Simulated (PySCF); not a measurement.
**TlBr: a composite coupled-cluster curve**

What constants does extrapolated CCSD(T) give for TlBr, and what does each step add?

Computed with PySCF 2.14.0. Level: CCSD(T) on RHF, scalar-relativistic core potentials.

2 further runs of the same task are left out: 2 set aside as unsound or not needed.

## 1. Set-up

- molecule: TlBr
- state: singlet, unpaired electrons none
- smaller basis: Tl cc-pwCVDZ-PP with ECP60, Br aug-cc-pVDZ-PP with ECP10
- larger basis: Tl cc-pwCVTZ-PP with ECP60, Br aug-cc-pVTZ-PP with ECP10
- frozen core orbitals: 13
- extrapolation: correlation as n⁻³ (n = 2, 3), Hartree–Fock as (n+1)·exp(−9√n)
- corrections: core–valence correlation
- distances (Å): 2.3428, 2.4493, 2.5558, 2.6623, 2.7688, 2.9019, 3.0350
- masses (u): 204.9744, 78.9183
- dissociation limit: Tl + Br

Started as:

```console
OMP_NUM_THREADS=4 python comp.py task.json out
```

## 2. The runs

Before running it: what results should come out? Wanted: for each run, Re; ωe; ωexe; αe; De.

As calculated:

| level | Re (Å) | ωe (cm⁻¹) | ωexe (cm⁻¹) | αe (cm⁻¹) | De (eV) |
| --- | --- | --- | --- | --- | --- |
| CCSD(T), smaller basis | 2.6933 | 179.3 | 0.363 | 0.000124 | 3.818 |
| CCSD(T), larger basis | 2.6544 | 188.0 | 0.397 | 0.000127 | 3.936 |
| HF/CBS | 2.6831 | 179.2 | 0.402 | 0.000132 | 2.894 |
| MP2/CBS | 2.6288 | 194.1 | 0.406 | 0.000127 | 4.181 |
| CCSD/CBS | 2.6455 | 190.0 | 0.410 | 0.000129 | 3.857 |
| CCSD(T)/CBS | 2.6442 | 190.8 | 0.406 | 0.000127 | 4.001 |
| CCSD(T)/CBS+CV | 2.6375 | 191.6 | 0.409 | 0.000128 | 4.030 |

Differences from the measured constants:

| level | Re (mÅ) | ωe (%) |
| --- | --- | --- |
| CCSD(T), smaller basis | +75 | -6.7 |
| CCSD(T), larger basis | +36 | -2.2 |
| HF/CBS | +65 | -6.7 |
| MP2/CBS | +11 | +1.0 |
| CCSD/CBS | +27 | -1.1 |
| CCSD(T)/CBS | +26 | -0.7 |
| CCSD(T)/CBS+CV | +19 | -0.3 |

What this shows: The last step gives Re = 2.6375 Å, ωe = 191.6 cm⁻¹ and De = 4.030 eV; the smaller basis alone is off from it by +55.7 mÅ and -0.21 eV. Near the minimum the mean field binds by 2.89 eV and correlation adds 1.11 eV of binding. Measured (Huber and Herzberg, Constants of Diatomic Molecules, 1979): Re = 2.618191 Å, ωe = 192.1 cm⁻¹, so the last step misses by +19.4 mÅ and -0.5 cm⁻¹. T1 is 0.015. Spin–orbit coupling and excitations beyond (T) are left out.

**Sources of the measured values.**

Huber and Herzberg, Constants of Diatomic Molecules, 1979 reports, for the gas: bond length Re 2.61819 Å; harmonic wavenumber ωe 192.1 cm⁻¹.
